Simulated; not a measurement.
**Hf2Si: debugging inputs**

The task, for Hf2Si: alter the input in ways that users do by mistake, and trace each outcome to its cause.

Computed with an electronic-structure code (DFT PBE, scalar-relativistic, plane waves, PAW for the base; runs at other levels say so in their headings and inputs, unless a step's input says otherwise).

2 further runs of the same task are left out: 1 that didn't finish, 1 set aside as unsound or not needed.

## Step 1: Starting point

Symmetry: I4/mcm, No. 140, tetragonal system. Conventional cell: a = 6.551 Å, b = 6.551 Å, c = 5.166 Å, α = 90.00°, β = 90.00°, γ = 90.00°. Around Hf (site symmetry m2m) lie 4 Si at 2.79 Å and 3 Hf at 2.90 to 3.11 Å. Si (site symmetry 422) has 2 Si at 2.58 Å and 8 Hf at 2.79 Å as nearest neighbours.

As a file:

```
Hf Si
1.0
    -3.27535    3.27535    2.58282
     3.27535   -3.27535    2.58282
     3.27535    3.27535   -2.58282
Hf Si
4 2
Direct
  0.84351 0.65649 0.50000
  0.34351 0.84351 0.18703
  0.15649 0.34351 0.50000
  0.65649 0.15649 0.81297
  0.75000 0.75000 0.00000
  0.25000 0.25000 0.00000
```

The structure comes from the Materials Project (structure only); it is used as listed.

## Step 2: The base input

The input, input.yaml:

```yaml
crystal:
  lattice:
    - [-3.275352224, 3.275352224, 2.582823393]
    - [3.275352224, -3.275352224, 2.582823393]
    - [3.275352224, 3.275352224, -2.582823393]
  atoms:
    - { symbol: Hf, position: [0.84351362, 0.65648638, 0.5] }
    - { symbol: Hf, position: [0.34351362, 0.84351362, 0.18702724] }
    - { symbol: Hf, position: [0.15648638, 0.34351362, 0.5] }
    - { symbol: Hf, position: [0.65648638, 0.15648638, 0.81297276] }
    - { symbol: Si, position: [0.75, 0.75, 0.0] }
    - { symbol: Si, position: [0.25, 0.25, 0.0] }
basis:
  ecutwfc: 420
kpoints:
  mp_grid: { grid: [10, 10, 10] }
hamiltonian:
  xc: pbe
scf:
  occupations: { method: gaussian, width: 0.1 }
output:
  forces: true
  stress: true
  eigenvalues: true
  populations: true
  write_density: true
  write_potential: true
  elf: true
  volumetric_format: npy
```

It was run beforehand and gave: -10693.5817 eV/atom at zero smearing, pressure 2.21 GPa, largest force 0.056 eV/Å, no gap on the mesh, in 7 SCF cycles and 36 s.

The trials below also drop the population analysis, and some take a cap on SCF cycles, a coarser mesh or a wider smearing so that they end quickly.

## Step 3: Trial 1: an altered input

Changes to input.yaml since step 2:

```diff
@@ -19,3 +19,3 @@
 scf:
-  occupations: { method: gaussian, width: 0.1 }
+  occupations: { method: fixed }
 output:
@@ -24,6 +24 @@
   eigenvalues: true
-  populations: true
-  write_density: true
-  write_potential: true
-  elf: true
-  volumetric_format: npy
```

Launch:

```bash
> dft run input.yaml --threads 1 --pin off --max-ram 2560MiB --backend cpu --events-out ev --progress --plain --runs-dir out
```

Log, shortened:

```text
Warning: RAYON_NUM_THREADS=1 ignored (pool sized by the plan → 1); use --threads N
[...]
Pseudopotentials: kind: paw
Pseudopotential: Hf, paw, valence charge 26, recommended cutoff 420 eV (normal), Hf.paw
Pseudopotential: Si, paw, valence charge 4, recommended cutoff 420 eV (normal), Si.paw
Functional definition: PBE
[...]
Crystal: 6 atoms, lattice volume = 110.833 Å³
Basis set: ecut = 420 eV, 2153 PW (Γ), exchange–correlation on 72×72×72 points (8 copies of the dense FFT grid, shifted against one another)
Bands: 68, of which v1, the nominal top of the filled ones, is band 56 counted from 1 (55 counted from 0)
Symmetry: 16 space group operations
Space group: I4/mcm (ITA 140), of the structure as read, at distance tolerance 4.8e-5 Å
k-points: 102 of 1000
[...]
SCF iter   1: F=—  HF=-64161.449870 eV  |F-HF|=—  |Δ(HF+E_count)|=         —  Δρ=4.44e-3  dr2=4.26e-2  ethr=1.77e-3  ⟨swp⟩=4.9  Hψ=20625  notcnv=0  defer=997
[...]
SCF iter   7: F=-64161.440894 eV  HF=-64161.440894 eV  |F-HF|=1.86e-9  |Δ(HF+E_count)|=   7.75e-8  Δρ=1.87e-6  dr2=2.41e-9  ethr=6.67e-11  ⟨swp⟩=5.1  Hψ=28583  notcnv=0
WARN: a fill by count may have filled part of one level: at k-index 97 the highest filled band, 18.935963 eV, and the lowest empty band, 18.935963 eV, stand 1.066e-14 eV apart, within the solve's uncertainty, 3.162e-4 eV. If they are one level, whatever splits it, however little, can move [...]
SCF converged after 7 iterations
Free energy (F): -64161.440894 eV
[...]
E sigma→0 (E₀):  -64161.440894 eV
Fermi energy:    18.935963 eV
[...]
--- Forces (eV/Å), atoms counted from 1 ---
  atom   1  Hf    -0.00435830     0.00435830     0.00000000
  atom   2  Hf     0.00435830     0.00435830     0.00000000
  atom   3  Hf     0.00435830    -0.00435830     0.00000000
  atom   4  Hf    -0.00435830    -0.00435830    -0.00000000
  atom   5  Si     0.00000000    -0.00000000     0.00000000
  atom   6  Si     0.00000000     0.00000000     0.00000000
[...]
--- Stress (GPa, compression-positive) ---
        2.615085       0.000000       0.000000
        0.000000       2.615085       0.000000
       -0.000000      -0.000000       1.437246
  P = ⅓ Tr σ = 2.2225 GPa (22.225 kbar)
--- Band table (eV; the first three rows and the last of 102) ---
[...]
```

It took 32 s on 1 thread of Intel Xeon Platinum 8488C (Sapphire Rapids), shared host; peak memory 0.81 GiB.

**Diagnosis.** The run ends without an error, yet its numbers are not those of the crystal and state that were meant. The fault is fixed occupations on a metal. Bands cross the Fermi level, so no fixed count of filled bands holds at every k-point. It gives an energy at zero smearing 8.23 meV per atom above the sound run's, a pressure of 2.2 GPa against 2.2 and a largest force of 0.01 eV/Å against 0.06. Remedy: a smearing.

## Step 4: Trial 2

Changes to input.yaml since step 2:

```diff
@@ -17,3 +17,3 @@
 hamiltonian:
-  xc: pbe
+  xc: hse
 scf:
@@ -24,6 +24 @@
   eigenvalues: true
-  populations: true
-  write_density: true
-  write_potential: true
-  elf: true
-  volumetric_format: npy
```

Launch:

```bash
> dft run input.yaml --threads 1 --pin off --max-ram 2560MiB --backend cpu --events-out ev --progress --plain --runs-dir out
```

Log:

```text
Error: YAML parse error: error: line 18 column 7: hamiltonian.xc: unknown variant `hse`, expected one of `lda`, `lda-pw`, `pw92`, `pbe`, `pbesol`, `rpbe`, `revpbe`, `blyp`, `pbe0`, `revpbe0`, `b3lyp`, `b3lyp5`, `hse06`, `wpbeh`, `hiss`, `lc_wpbe`, `cam_b3lyp`, `hf`, `r2scan`, `r2scanh`, `r2scan0`, `r2scan50`
  --> <input>:18:7
   |
16 |   mp_grid: { grid: [10, 10, 10] }
17 | hamiltonian:
18 |   xc: hse
   |       ^ hamiltonian.xc: unknown variant `hse`, expected one of `lda`, `lda-pw`, `pw92`, `pbe`, `pbesol`, `rpbe`, `revpbe`, `blyp`, `pbe0`, `revpbe0`, `b3lyp`, `b3lyp5`, `hse06`, `wpbeh`, `hiss`, `lc_wpbe`, `cam_b3lyp`, `hf`, `r2scan`, `r2scanh`, `r2scan0`, `r2scan50`
19 | scf:
20 |   occupations: { method: gaussian, width: 0.1 }
   |
```

Run time: 0.02 s. Hardware: 1 thread of Intel Xeon Platinum 8488C (Sapphire Rapids), shared host; peak memory 0.03 GiB.

**Diagnosis.** The input was turned down. The fault is a functional's name that the program doesn't know. The name isn't in the program's list. The cure is a listed name.

## Step 5: Trial 3: the input is changed

The input, input.yaml:

```yaml
crystal:
  lattice:
    - [-3.275352224, 3.275352224, 2.582823393]
    - [3.275352224, -3.275352224, 2.582823393]
    - [3.275352224, 3.275352224, -2.582823393]
  atoms:
    - { symbol: Hf, position: [0.84351362, 0.65648638, 0.5] }
    - { symbol: Hf, position: [0.34351362, 0.84351362, 0.18702724] }
    - { symbol: Hf, position: [0.15648638, 0.34351362, 0.5] }
    - { symbol: Hf, position: [0.25, 0.25, 0.0] }
    - { symbol: Si, position: [0.75, 0.75, 0.0] }
    - { symbol: Si, position: [0.65648638, 0.15648638, 0.81297276] }
basis:
  ecutwfc: 420
kpoints:
  mp_grid: { grid: [10, 10, 10] }
hamiltonian:
  xc: pbe
scf:
  occupations: { method: gaussian, width: 0.1 }
  max_iter: 86
output:
  forces: true
  stress: true
  eigenvalues: true
```

Launch:

```bash
> dft run input.yaml --threads 1 --pin off --max-ram 2560MiB --backend cpu --events-out ev --progress --plain --runs-dir out
```

Log:

```text
Warning: RAYON_NUM_THREADS=1 ignored (pool sized by the plan → 1); use --threads N
Engine: dft, x86_64-unknown-linux-gnu
Pseudopotentials: kind: paw
Pseudopotential: Hf, paw, valence charge 26, recommended cutoff 420 eV (normal), Hf.paw
Pseudopotential: Si, paw, valence charge 4, recommended cutoff 420 eV (normal), Si.paw
Functional definition: PBE
  parameter kappa = 0.804
  parameter beta = 0.06672455060314922
  exchange = pbe_x(kappa = kappa, mu = beta*pi^2/3)
  correlation = pbe_c(beta = beta)
Crystal: 6 atoms, lattice volume = 110.833 Å³
Basis set: ecut = 420 eV, 2153 PW (Γ), exchange–correlation on 72×72×72 points (8 copies of the dense FFT grid, shifted against one another)
Bands: 68, of which v1, the nominal top of the filled ones, is band 56 counted from 1 (55 counted from 0)
Symmetry: 2 space group operations
Space group: C2 (ITA 5), of the structure as read, at distance tolerance 4.8e-5 Å
k-points: 282 of 1000 (time reversal used)
Non-local potential: Hf, projectors of the file, l = 0: 3, l = 1: 2, l = 2: 2, l = 3: 3
Non-local potential: Si, projectors of the file, l = 0: 2, l = 1: 2, l = 2: 2
PAW form: soft (Blöchl's): semilocal exchange-correlation on the pseudo side does not see the compensation charge
PAW one-centre angular grid: Hf, 590 points (default); XC on 64 Gauss nodes
PAW one-centre angular grid: Si, 110 points (default); XC on 64 Gauss nodes
Initial density: superposition of atomic densities (neutral atoms: chi_scale 0, normalization atom), corrected by the library's trained network
Initial wavefunctions: pseudopotential atomic-orbital guess
Functional: x = pbe(κ = 0.804, μ = 0.2195149727645171), c = pbe(β = 0.06672455060314922)
SCF iter   1: F=—  HF=-64157.060135 eV  |F-HF|=—  |Δ(HF+E_count)|=         —  Δρ=4.84e-3  dr2=2.65e-2  ethr=1.77e-3  ⟨swp⟩=5.7  Hψ=64286  notcnv=0  defer=30
preconditioner: auto → Kerker (q_TF=auto, 2.733 Å⁻¹)  [metal: Δε(μ)=0.002 eV  Ē_g=16.585 eV  σ=0.100 eV  W_gap=0.01  n_scr=38 (ndim 8)  ℏωp=36.0 eV  f_vac=0.000  D(μ)=4.68/eV (n_scr^D=38)]
SCF iter   2: F=—  HF=-64157.057458 eV  |F-HF|=—  |Δ(HF+E_count)|=   2.68e-3  Δρ=3.02e-3  dr2=1.07e-2  ethr=2.37e-5  ⟨swp⟩=2.0  Hψ=23844  notcnv=0  defer=43
SCF iter   3: F=—  HF=-64157.056553 eV  |F-HF|=—  |Δ(HF+E_count)|=   9.05e-4  Δρ=6.52e-4  dr2=4.96e-4  ethr=9.52e-6  ⟨swp⟩=2.0  Hψ=26898  notcnv=0  defer=43
SCF iter   4: F=—  HF=-64157.056086 eV  |F-HF|=—  |Δ(HF+E_count)|=   4.67e-4  Δρ=3.68e-4  dr2=1.70e-4  ethr=4.43e-7  ⟨swp⟩=2.0  Hψ=33483  notcnv=0  defer=43
SCF iter   5: F=—  HF=-64157.056076 eV  |F-HF|=—  |Δ(HF+E_count)|=   9.47e-6  Δρ=1.11e-4  dr2=1.63e-5  ethr=1.52e-7  ⟨swp⟩=3.0  Hψ=35160  notcnv=0  defer=43
SCF iter   6: F=—  HF=-64157.056042 eV  |F-HF|=—  |Δ(HF+E_count)|=   3.37e-5  Δρ=4.13e-5  dr2=2.44e-6  ethr=1.46e-8  ⟨swp⟩=2.0  Hψ=33459  notcnv=0  defer=43
SCF iter   7: F=—  HF=-64157.056041 eV  |F-HF|=—  |Δ(HF+E_count)|=   1.20e-6  Δρ=2.21e-5  dr2=5.25e-7  ethr=2.18e-9  ⟨swp⟩=2.0  Hψ=33763  notcnv=0  defer=43
SCF iter   8: F=—  HF=-64157.056041 eV  |F-HF|=—  |Δ(HF+E_count)|=   1.32e-7  Δρ=8.83e-6  dr2=9.32e-8  ethr=8.93e-11  ⟨swp⟩=7.6  Hψ=93478  notcnv=0
SCF iter   9: F=-64157.056041 eV  HF=-64157.056041 eV  |F-HF|=2.88e-8  |Δ(HF+E_count)|=   1.72e-8  Δρ=3.12e-6  dr2=1.41e-8  ethr=8.32e-11  ⟨swp⟩=5.0  Hψ=71276  notcnv=0
SCF 1 converged in 9 iterations: F = -64157.056041 eV  dr2 = 1.41e-8
SCF converged after 9 iterations
Free energy (F): -64157.056041 eV
Harris-Foulkes:  -64157.056041 eV  (|F-HF|=2.88e-8)
Internal energy: -64157.032545 eV  (E = F + TS)
E sigma→0 (E₀):  -64157.044293 eV
Entropy (-TS):   -0.023496 eV (-3.916 meV/atom)
Fermi energy:    18.754584 eV
--- Per-component energies (eV) ---
  E_band       = 154.736877
  E_kinetic    = 1798.373027
  E_local      = -23140.433125  (includes V_loc(G=0)·N_el)
  E_nonlocal   = -4924.807827
  E_hartree    = 10957.618657
  E_xc         = -1318.734236
  E_vxc        = -1169.189404  (∫ρ·V_xc dr)
  E_paw        = -28740.036252  (= ΣΔE_a)
  E_vpaw       = 5675.552637  (= ΣTr[D̂ρ^β])
  E_aug_tail   = 0.000007  (compensation charges beyond the density's cutoff)
  E_ewald      = -18789.012797
  E_smearing   = -0.023496  (= −TS)
  E_closure    = 0.000000  (closes the sum)
  Σ components = -64157.056041   (vs F -64157.056041, Δ=0.00e0)
--- Forces (eV/Å), atoms counted from 1 ---
  atom   1  Hf    -0.24361168     0.21848963    -0.17050989
  atom   2  Hf     0.53679907     0.53679907     0.00000000
  atom   3  Hf     0.21848963    -0.24361168     0.17050989
  atom   4  Hf    -0.78763401    -0.78763401     0.00000000
  atom   5  Si     0.06414721     0.06414721     0.00000000
  atom   6  Si     0.21180466     0.21180466     0.00000000
  max |Σ_I F_I| component: 5.12e-6 eV/Å
--- Stress (GPa, compression-positive) ---
        7.926626      -2.189643       2.531512
       -2.189643       7.926626      -2.531512
        2.531512      -2.531512      10.825987
  P = ⅓ Tr σ = 8.8931 GPa (88.931 kbar)
--- Band table (eV; the first three rows and the last of 282) ---
  k-point 0: bands = ["-43.0178", "-42.9687", "-42.9111", "-42.2369", "-12.2425", "-12.1357", "-11.9664", "-11.8569", "-11.7929", "-11.7265", "-11.6908", "-11.4751", "-11.3538", "-10.9581", "-10.7152", "-10.6354", "6.9950", "7.0024", "7.0058", "7.0086", "7.0132", "7.0134", "7.0201", "7.0340", "7.0493", "7.0527", "7.0543", "7.0654", "7.0724", "7.0764", "7.0772", "7.0828", "7.0862", "7.0931", "7.1042", "7.1128", "7.1205", "7.7410", "7.7424", "7.7556", "7.7592", "7.7683", "7.7747", "7.7804", "8.1474", "12.0666", "14.6520", "14.6750", "15.7269", "15.7863", "16.4823", "16.6149", "16.9424", "17.4888", "18.0966", "18.5180", "19.3190", "19.5176", "19.7942", "20.1747", "20.6093", "20.9032", "21.4449", "22.0286", "22.3918", "22.9243", "23.1975", "23.9900"]
  k-point 1: bands = ["-43.0173", "-42.9686", "-42.9111", "-42.2375", "-12.2192", "-12.1401", "-11.9650", "-11.8445", "-11.7913", "-11.7260", "-11.6913", "-11.4729", "-11.3577", "-10.9666", "-10.7143", "-10.6672", "6.9953", "7.0023", "7.0060", "7.0086", "7.0133", "7.0135", "7.0200", "7.0342", "7.0494", "7.0528", "7.0542", "7.0653", "7.0724", "7.0762", "7.0774", "7.0825", "7.0863", "7.0931", "7.1042", "7.1128", "7.1205", "7.7417", "7.7431", "7.7564", "7.7592", "7.7681", "7.7747", "7.7806", "8.2170", "12.0330", "14.5141", "14.6628", "15.7227", "15.8918", "16.4936", "16.5283", "17.0384", "17.5387", "18.1174", "18.2972", "19.3060", "19.4418", "19.7827", "20.1963", "20.8235", "20.9306", "21.4423", "21.6992", "22.5864", "22.8965", "23.3354", "24.1083"]
  k-point 2: bands = ["-43.0160", "-42.9683", "-42.9111", "-42.2394", "-12.1572", "-12.1498", "-11.9560", "-11.8152", "-11.7874", "-11.7222", "-11.6929", "-11.4668", "-11.3683", "-10.9891", "-10.7560", "-10.7124", "6.9959", "7.0021", "7.0064", "7.0085", "7.0134", "7.0135", "7.0197", "7.0349", "7.0497", "7.0530", "7.0541", "7.0653", "7.0725", "7.0759", "7.0779", "7.0816", "7.0867", "7.0929", "7.1042", "7.1128", "7.1206", "7.7434", "7.7449", "7.7582", "7.7590", "7.7678", "7.7748", "7.7811", "8.4137", "11.9331", "14.1698", "14.6968", "15.7249", "15.9411", "16.4936", "16.6001", "17.0666", "17.6101", "18.0373", "18.2666", "19.1708", "19.2953", "19.7419", "20.2239", "20.7661", "20.8920", "21.5623", "21.7460", "22.7940", "22.8617", "23.6131", "24.0071"]
  k-point 281: bands = ["-43.0084", "-42.9421", "-42.9378", "-42.2477", "-11.9364", "-11.9241", "-11.8902", "-11.8667", "-11.7158", "-11.6897", "-11.6147", "-11.5510", "-11.4679", "-11.1224", "-10.9415", "-10.9342", "7.0007", "7.0016", "7.0061", "7.0072", "7.0115", "7.0143", "7.0186", "7.0455", "7.0495", "7.0540", "7.0561", "7.0736", "7.0763", "7.0777", "7.0783", "7.0840", "7.0869", "7.0917", "7.0989", "7.1033", "7.1087", "7.7526", "7.7531", "7.7576", "7.7633", "7.7712", "7.7731", "7.7808", "10.1879", "10.6468", "13.9859", "13.9963", "15.0123", "15.5219", "16.9648", "17.2431", "17.3666", "17.7426", "18.0567", "18.1854", "18.5806", "18.7874", "19.7297", "20.2741", "20.6924", "20.8401", "21.3155", "21.8781", "22.9476", "23.2249", "23.5021", "23.8861"]
```

Wall time 2.5 min (1 thread of Intel Xeon Platinum 8488C (Sapphire Rapids), shared host); peak memory 1.5 GiB.

**Diagnosis.** The run ends without an error, yet its numbers are not those of the crystal and state that were meant. The fault is two atoms' positions swapped. Two unlike atoms sit on each other's sites. It gives an energy at zero smearing 741 meV per atom above the sound run's, a pressure of 8.9 GPa against 2.2 and a largest force of 1.11 eV/Å against 0.06. Remedy: the atoms on their own sites.

## Step 6: Trial 4: the input is changed

Changes to input.yaml since step 2:

```diff
@@ -2,5 +2,5 @@
   lattice:
-    - [-3.275352224, 3.275352224, 2.582823393]
-    - [3.275352224, -3.275352224, 2.582823393]
-    - [3.275352224, 3.275352224, -2.582823393]
+    - [-1.7332410638, 1.7332410638, 1.3667707346]
+    - [1.7332410638, -1.7332410638, 1.3667707346]
+    - [1.7332410638, 1.7332410638, -1.3667707346]
   atoms:
@@ -20,2 +20,3 @@
   occupations: { method: gaussian, width: 0.1 }
+  max_iter: 94
 output:
@@ -24,6 +25 @@
   eigenvalues: true
-  populations: true
-  write_density: true
-  write_potential: true
-  elf: true
-  volumetric_format: npy
```

Launch:

```bash
> dft run input.yaml --threads 1 --pin off --max-ram 2560MiB --backend cpu --events-out ev --progress --plain --runs-dir out
```

Log, shortened:

```text
Warning: RAYON_NUM_THREADS=1 ignored (pool sized by the plan → 1); use --threads N
[...]
Pseudopotentials: kind: paw
Pseudopotential: Hf, paw, valence charge 26, recommended cutoff 420 eV (normal), Hf.paw
Pseudopotential: Si, paw, valence charge 4, recommended cutoff 420 eV (normal), Si.paw
Functional definition: PBE
[...]
Crystal: 6 atoms, lattice volume = 16.424 Å³
Basis set: ecut = 420 eV, 325 PW (Γ), exchange–correlation on 40×40×40 points (8 copies of the dense FFT grid, shifted against one another)
Bands: 68, of which v1, the nominal top of the filled ones, is band 56 counted from 1 (55 counted from 0)
Symmetry: 16 space group operations
Space group: I4/mcm (ITA 140), of the structure as read, at distance tolerance 2.5e-5 Å
k-points: 102 of 1000
[...]
SCF iter   1: F=—  HF=-63514.280704 eV  |F-HF|=—  |Δ(HF+E_count)|=         —  Δρ=2.15e0  dr2=3.43e2  ethr=1.77e-3  ⟨swp⟩=42.3  Hψ=110081  notcnv=0  defer=203
[...]
SCF iter  10: F=-63515.672287 eV  HF=-63515.672287 eV  |F-HF|=5.01e-8  |Δ(HF+E_count)|=   4.25e-6  Δρ=1.69e-5  dr2=1.96e-8  ethr=8.93e-11  ⟨swp⟩=63.9  Hψ=178398  notcnv=0
[...]
SCF converged after 10 iterations
Free energy (F): -63515.672287 eV
[...]
E sigma→0 (E₀):  -63515.669840 eV
Entropy (-TS):   -0.004893 eV (-0.816 meV/atom)
Fermi energy:    125.379032 eV
[...]
--- Forces (eV/Å), atoms counted from 1 ---
  atom   1  Hf    38.04171603   -38.04171603     0.00000000
  atom   2  Hf   -38.04171603   -38.04171603     0.00000000
  atom   3  Hf   -38.04171603    38.04171603     0.00000000
  atom   4  Hf    38.04171603    38.04171603     0.00000000
  atom   5  Si    -0.00000000    -0.00000000     0.00000000
  atom   6  Si    -0.00000000     0.00000000     0.00000000
[...]
--- Stress (GPa, compression-positive) ---
    12692.247565       0.000000       0.000000
        0.000000   12692.247565       0.000000
        0.000000       0.000000   13528.264466
  P = ⅓ Tr σ = 12970.9199 GPa (129709.199 kbar)
--- Band table (eV; the first three rows and the last of 102) ---
[...]
```

It took 23 s on 1 thread of Intel Xeon Platinum 8488C (Sapphire Rapids), shared host; peak memory 0.49 GiB.

**Diagnosis.** The run ends without an error, yet its numbers are not those of the crystal and state that were meant. The fault is lattice vectors converted from bohr twice. Every length is 0.529 of its true value, so the cell is crushed to 15 % of its volume. It gives an energy at zero smearing 108 eV per atom above the sound run's, a pressure of 12970.9 GPa against 2.2 and a largest force of 53.80 eV/Å against 0.06. Remedy: the vectors in angstrom.

## Step 7: Trial 5: the input is changed

Changes to input.yaml since step 2:

```diff
@@ -18,2 +18,3 @@
   xc: pbe
+  hubbard: { sites: [{ species: Fe, l: d, u_eff: 4.0 }] }
 scf:
@@ -24,6 +25 @@
   eigenvalues: true
-  populations: true
-  write_density: true
-  write_potential: true
-  elf: true
-  volumetric_format: npy
```

Launch:

```bash
> dft run input.yaml --threads 1 --pin off --max-ram 2560MiB --backend cpu --events-out ev --progress --plain --runs-dir out
```

Log:

```text
Error: inconsistent input (hamiltonian.hubbard.sites[].species, crystal.atoms): hamiltonian.hubbard: Fe is not a species of this cell
```

Wall time 0.11 s (1 thread of Intel Xeon Platinum 8488C (Sapphire Rapids), shared host); peak memory 0.1 GiB.

**Diagnosis.** The input was turned down. The fault is a Hubbard U on a species that isn't in the cell. The entry names no atom of the cell. The cure is the entry removed.

## Step 8: Summary of results

| quantity | value |
| --- | --- |
| trial 1 | fixed occupations on a metal: converged, wrong result |
| trial 2 | a functional's name that the program doesn't know: refused |
| trial 3 | two atoms' positions swapped: converged, wrong result |
| trial 4 | lattice vectors converted from bohr twice: converged, wrong result |
| trial 5 | a Hubbard U on a species that isn't in the cell: refused |

**Reading.** Of the 5 altered inputs in this session: 2 refused and 3 finished with a wrong result. The runs treat Hf without spin-orbit coupling. Where forces pass 15 eV/Å atoms stand far too close, the PAW spheres overlap strongly and those numbers are rough.
